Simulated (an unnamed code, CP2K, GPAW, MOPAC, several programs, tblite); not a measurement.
# What cheap methods get right for YN, part 2 of 2

YN is computed with 11 methods, from the cheapest up to r2SCAN.

Several programs; a static lattice, no spin polarisation. Earlier steps stand in the parts before.

## (6) PBE/single-zeta (small basis, GPAW 26.7.0)

run.py

```python
import json
from ase import Atoms
from gpaw import GPAW, PW, FermiDirac

atoms = Atoms(['Y', 'Y', 'N', 'N'],
              cell=[[4.019002, -0.0, 0.0], [-2.009501, 3.480558, -0.0], [0.0, 0.0, 4.903991]],
              scaled_positions=[[0.333333, 0.666667, 0.75], [0.666667, 0.333333, 0.25], [0.333333, 0.666667, 0.25], [0.666667, 0.333333, 0.75]],
              pbc=True)
calc = GPAW(mode='lcao', basis='sz(dzp)', h=0.2, xc='PBE', kpts={'size': (6, 6, 4), 'gamma': True},
            occupations=FermiDirac(0.02), maxiter=100, legacy_gpaw=True, txt='gpaw.txt')
atoms.calc = calc
res = {'energy': atoms.get_potential_energy(force_consistent=True)}
res['electrons'] = calc.get_number_of_electrons()
res['k'] = calc.get_ibz_k_points().tolist()
res['levels'] = [calc.get_eigenvalues(kpt=i).tolist() for i in range(len(res['k']))]
points = [[0.0, 0.0, 0.0], [0.5, 0.0, 0.0], [0.333333, 0.333333, 0.0], [0.0, 0.0, 0.5], [0.5, 0.0, 0.5], [0.333333, 0.333333, 0.5]]
bands = calc.fixed_density(kpts=points, symmetry='off', txt='bands.txt')
res['points'] = [bands.get_eigenvalues(kpt=i).tolist() for i in range(len(points))]
json.dump(res, open('results.json', 'w'))
print('free energy (eV):', round(res['energy'], 5))
```

Started as:

```console
> python run.py
```

Output, shortened:

```text
[...]
    cutoffs:
[...]
  Total Charge: 0.000000
[...]
Number of atoms: 4
[...]
Number of bands in calculation: 24
Number of valence electrons: 32
[...]
iter:   1   -34.088508        c
[...]
iter:   9   -30.105044c       c -4.77c
Converged after 9 iterations.
Dipole moment: (0.229999, 0.398370, 0.415441) |e|*Ang
Energy contributions relative to reference atoms: (reference = -187146.210874)
Kinetic:        +30.619987
Potential:      -31.232181
External:        +0.000000
XC:             -31.200635
Entropy (-ST):   -0.000000
Local:           +1.707785
SIC:             +0.000000
--------------------------
Free energy:    -30.105044
Extrapolated:   -30.105044
[...]
 Kpt  Band  Eigenvalues  Occupancy
  0    14      5.47162    2.00000
  0    15      6.99731    1.99999
  0    16      9.37258    0.00000
  0    17      9.85928    0.00000
  1    14      4.80468    2.00000
  1    15      5.50587    2.00000
  1    16      9.87068    0.00000
  1    17     10.71317    0.00000
Fermi level: 7.23552
Gap: 0.490 eV
Transition (v -> c):
  (s=0, k=0, n=15, [0.00, 0.00, 0.00]) -> (s=0, k=55, n=16, [0.33, 0.33, 0.00])
Direct/indirect transitions are different
Direct gap: 0.874 eV
Transition at: (s=0, k=55, n=15, [0.33, 0.33, 0.00])
free energy (eV): -30.10504
```

Gap 0.49 eV.

## (7) coarse PBE (low cutoff and mesh, the unnamed code)

input.yaml

```yaml
crystal:
  lattice:
    - [4.0190018188, 0.0, 0.0]
    - [-2.0095009094, 3.4805576729, 0.0]
    - [0.0, 0.0, 4.9039910629]
  atoms:
    - { symbol: "Y", position: [0.3333333333, 0.6666666667, 0.75] }
    - { symbol: "Y", position: [0.6666666667, 0.3333333333, 0.25] }
    - { symbol: "N", position: [0.3333333333, 0.6666666667, 0.25] }
    - { symbol: "N", position: [0.6666666667, 0.3333333333, 0.75] }
kpoints:
  mp_grid: { grid: [6, 6, 2] }
  band_path:
    path:
      - [0.0, 0.0, 0.0]
      - [0.5, 0.0, 0.0]
      - [0.3333333333, 0.3333333333, 0.0]
      - [0.0, 0.0, 0.5]
      - [0.5, 0.0, 0.5]
      - [0.3333333333, 0.3333333333, 0.5]
    npoints: 1
hamiltonian:
  xc: pbe
scf:
  occupations: { method: fermi_dirac, width: 0.02 }
  n_extra_bands: 5
output:
  forces: true
  stress: true
  eigenvalues: true
basis:
  ecutwfc: 260
```

Started as:

```console
> dft run input.yaml --threads 2 --pin off --max-ram 2764MiB --backend cpu --events-out ev --progress --plain --runs-dir out
```

Output, shortened:

```text
Warning: basis.ecutwfc = 260 eV is below the records' recommended 420 eV, and the density's cutoff is lower with it unless basis.ecutrho_ratio is high enough to keep the records' density cutoff: compare with a run at a higher cutoff
Warning: RAYON_NUM_THREADS=2 ignored (pool sized by the plan → 2); use --threads N
scf.n_extra_bands = 5 over 16 filled bands (N_el = 32.0): the run solves 21 bands
[...]
Pseudopotentials: kind: paw
Pseudopotential: Y, paw, valence charge 11, recommended cutoff 420 eV (normal), Y.paw
Pseudopotential: N, paw, valence charge 5, recommended cutoff 420 eV (normal), N.paw
Functional definition: PBE
[...]
Crystal: 4 atoms, lattice volume = 68.599 Å³
Basis set: ecut = 260 eV, 625 PW (Γ), exchange–correlation on 48×48×54 points (8 copies of the dense FFT grid, shifted against one another)
Bands: 21, of which v1, the nominal top of the filled ones, is band 16 counted from 1 (15 counted from 0)
Symmetry: 24 space group operations
Space group: P63/mmc (ITA 194), of the structure as read, at distance tolerance 4.1e-5 Å
k-points: 14 of 72
[...]
SCF iter   1: F=—  HF=-8470.002998 eV  |F-HF|=—  |Δ(HF+E_count)|=         —  Δρ=2.04e-2  dr2=1.50e-1  ethr=1.77e-3  ⟨swp⟩=5.9  Hψ=1271  notcnv=0
[...]
SCF iter   6: F=-8469.992377 eV  HF=-8469.992377 eV  |F-HF|=1.02e-8  |Δ(HF+E_count)|=   3.41e-7  Δρ=4.07e-6  dr2=7.80e-9  ethr=3.13e-10  ⟨swp⟩=8.1  Hψ=1290  notcnv=0
[...]
NSCF: frozen V_eff on 6 k-points
SCF converged after 6 iterations
Free energy (F): -8469.992377 eV
[...]
E sigma→0 (E₀):  -8469.992377 eV
Fermi energy:    10.142280 eV
[...]
--- Forces (eV/Å), atoms counted from 1 ---
  atom   1  Y     -0.00000000    -0.00000000     0.00000000
  atom   2  Y     -0.00000000     0.00000000     0.00000000
  atom   3  N      0.00000000     0.00000000     0.00000000
  atom   4  N      0.00000000    -0.00000000     0.00000000
[...]
--- Stress (GPa, compression-positive) ---
        1.382563      -0.000000       0.000000
       -0.000000       1.382563       0.000000
        0.000000       0.000000       5.085755
  P = ⅓ Tr σ = 2.6170 GPa (26.170 kbar)
--- Band table (eV; the first three rows and the last of 14) ---
[... band rows left out ...]
[...]
```

Wall time 0.51 s (2 threads of Arm Neoverse V2, shared host); peak memory 0.27 GiB.

Gap 0.66 eV; pressure 2.6 GPa.

Further single points at scaled volumes (the reference cell, shape and fractional coordinates held; logs not shown):

| volume (Å³/atom) | energy (meV/atom, from the lowest) |
| --- | --- |
| 15.78 | 70.8 |
| 16.46 | 16.1 |
| 17.15 | 0.0 |
| 17.84 | 0.4 |
| 18.52 | 19.9 |
| 19.21 | 56.5 |

No fit is made from these points.

## (8) r2SCAN (plane waves, the unnamed code)

input.yaml, as its differences from that of step 7:

```diff
@@ -11,3 +11,3 @@
 kpoints:
-  mp_grid: { grid: [6, 6, 2] }
+  mp_grid: { grid: [12, 12, 6] }
   band_path:
@@ -22,5 +22,5 @@
 hamiltonian:
-  xc: pbe
+  xc: r2scan
 scf:
-  occupations: { method: fermi_dirac, width: 0.02 }
+  occupations: { method: fixed }
   n_extra_bands: 5
@@ -30,3 +30 @@
   eigenvalues: true
-basis:
-  ecutwfc: 260
```

Started as:

```console
> dft run input.yaml --threads 2 --pin off --max-ram 2764MiB --backend cpu --events-out ev --progress --plain --runs-dir out
```

Output, shortened:

```text
Warning: RAYON_NUM_THREADS=2 ignored (pool sized by the plan → 2); use --threads N
scf.n_extra_bands = 5 over 16 filled bands (N_el = 32.0): the run solves 21 bands
[...]
Pseudopotentials: kind: paw
Pseudopotential: Y, paw, valence charge 11, recommended cutoff 500 eV (meta_gga), Y.paw
Pseudopotential: N, paw, valence charge 5, recommended cutoff 500 eV (meta_gga), N.paw
Functional definition: r2SCAN
[...]
Crystal: 4 atoms, lattice volume = 68.599 Å³
Basis set: ecut = 500 eV, 1751 PW (Γ), exchange–correlation on 120×120×144 points (64 copies of the dense FFT grid, shifted against one another)
Bands: 21, of which v1, the nominal top of the filled ones, is band 16 counted from 1 (15 counted from 0)
Symmetry: 24 space group operations
Space group: P63/mmc (ITA 194), of the structure as read, at distance tolerance 4.1e-5 Å
k-points: 76 of 864
[...]
SCF iter   1: F=—  HF=-8496.430531 eV  |F-HF|=—  |Δ(HF+E_count)|=         —  Δρ=7.83e-3  dr2=5.18e-2  dr2_τ=1.76e-1  ethr=1.77e-3  ⟨swp⟩=4.3  Hψ=6196  notcnv=0  defer=218
[...]
SCF iter   7: F=-8496.533214 eV  HF=-8496.533214 eV  |F-HF|=5.31e-9  |Δ(HF+E_count)|=   5.54e-8  Δρ=3.34e-6  dr2=1.14e-8  dr2_τ=1.33e-9  ethr=3.13e-10  ⟨swp⟩=10.1  Hψ=7734  notcnv=0
[...]
NSCF: frozen V_eff on 6 k-points
SCF converged after 7 iterations
Free energy (F): -8496.533214 eV
[...]
E sigma→0 (E₀):  -8496.533214 eV
Fermi energy:    9.591444 eV
[...]
--- Forces (eV/Å), atoms counted from 1 ---
  atom   1  Y     -0.00000000     0.00000000     0.00000000
  atom   2  Y     -0.00000000     0.00000000     0.00000000
  atom   3  N      0.00000000     0.00000000     0.00000000
  atom   4  N      0.00000000     0.00000000     0.00000000
[...]
--- Stress (GPa, compression-positive) ---
       -0.033736      -0.000000       0.000000
        0.000000      -0.033736       0.000000
        0.000000       0.000000       0.027441
  P = ⅓ Tr σ = -0.0133 GPa (-0.133 kbar)
--- Band table (eV; the first three rows and the last of 76) ---
[... band rows left out ...]
[...]
```

It took 7.1 s on 2 threads of Arm Neoverse V2, shared host; peak memory 0.52 GiB.

Gap 1.11 eV; pressure 0.0 GPa.

An earlier relaxation at this level, not shown, gives 17.15 Å³ an atom.

Further single points at scaled volumes (its own cell, shape and fractional coordinates held; logs not shown):

| volume (Å³/atom) | energy (meV/atom, from the lowest) |
| --- | --- |
| 16.12 | 29.4 |
| 16.64 | 7.0 |
| 17.15 | 0.0 |
| 17.66 | 6.3 |
| 18.18 | 24.0 |

A third-order Birch-Murnaghan fit gives V₀ = 17.15 Å³ an atom and B₀ = 138 GPa, with shape and fractional coordinates held.

## (9) The ladder

Run the same way but not shown above: PM7, PBE/SZV, GLLB-SC, PBE.

Gap and time are those of the single point on the reference cell; the volume comes from each method's relaxation, or else from its energy curve; the modulus is at fixed shape. Times are rough (shared host). GLLB-SC's gap includes its derivative discontinuity.

| method | kind | gap (eV) | volume (Å³/atom) | B₀ (GPa) | atoms computed | CPU time |
| --- | --- | --- | --- | --- | --- | --- |
| PM6 | semi-empirical | 6.85 | – | – | 72 | – |
| PM7 | semi-empirical | 2.86 | – | – | 72 | – |
| GFN1-xTB (tblite) | tight binding | 0.31 | 18.53 | 20 | 72 | – |
| GFN2-xTB (tblite) | tight binding | 0.49 | – | – | 72 | – |
| PBE/DZVP | small basis | 0.70 | 17.30 | 132 | 4 | – |
| PBE/single-zeta | small basis | 0.49 | – | – | 4 | – |
| PBE/SZV | small basis | 0.00 | 16.50 | 161 | 4 | – |
| coarse PBE | low cutoff and mesh | 0.66 | – | – | 4 | 0.89 s |
| GLLB-SC | model potential | 2.37 | – | – | 4 | – |
| PBE | plane waves | 0.72 | 17.27 | 130 | 4 | 5.4 s |
| r2SCAN | plane waves | 1.11 | 17.15 | 138 | 4 | 14 s |

## (10) Summary of results

What follows sums up all 2 parts.

| quantity | value |
| --- | --- |
| r2SCAN | gap 1.11 eV, 17.15 Å³/atom, B₀ 138 GPa |
| gap: nearest and farthest of the other methods | PBE/DZVP (-0.40 eV), PM6 (+5.74 eV) |
| volume: nearest and farthest of the other methods | PBE/DZVP (+0.9 %), GFN1-xTB (tblite) (+8.1 %) |
| bulk modulus: nearest and farthest of the other methods | PBE/DZVP (-4 %), GFN1-xTB (tblite) (-86 %) |

What this shows: For the gap, of the 9 methods compared (full PBE left aside), PBE/DZVP comes nearest to r2SCAN and PM6 is farthest. For the volume, of the 3 methods compared (full PBE left aside), PBE/DZVP comes nearest to r2SCAN and GFN1-xTB (tblite) is farthest. For the bulk modulus, of the 3 methods compared (full PBE left aside), PBE/DZVP comes nearest to r2SCAN and GFN1-xTB (tblite) is farthest. A minimal basis or a coarse cutoff and mesh shifts results by its own error, so closeness to r2SCAN can be chance. Cluster runs see only the k-points that fold onto the zone centre, so their gaps can miss the band edges. GLLB-SC is compared with its derivative discontinuity added. No volume is given for PM6, PM7, GFN2-xTB (tblite), PBE/single-zeta, coarse PBE, which can hide a larger miss. Overlaps count as a gap of zero in the misses; they are PBE/SZV -0.23 eV. PBE/SZV disagrees with r2SCAN even on whether there is a gap. r2SCAN is a yardstick, not the truth: it usually gives gaps below the measured ones.
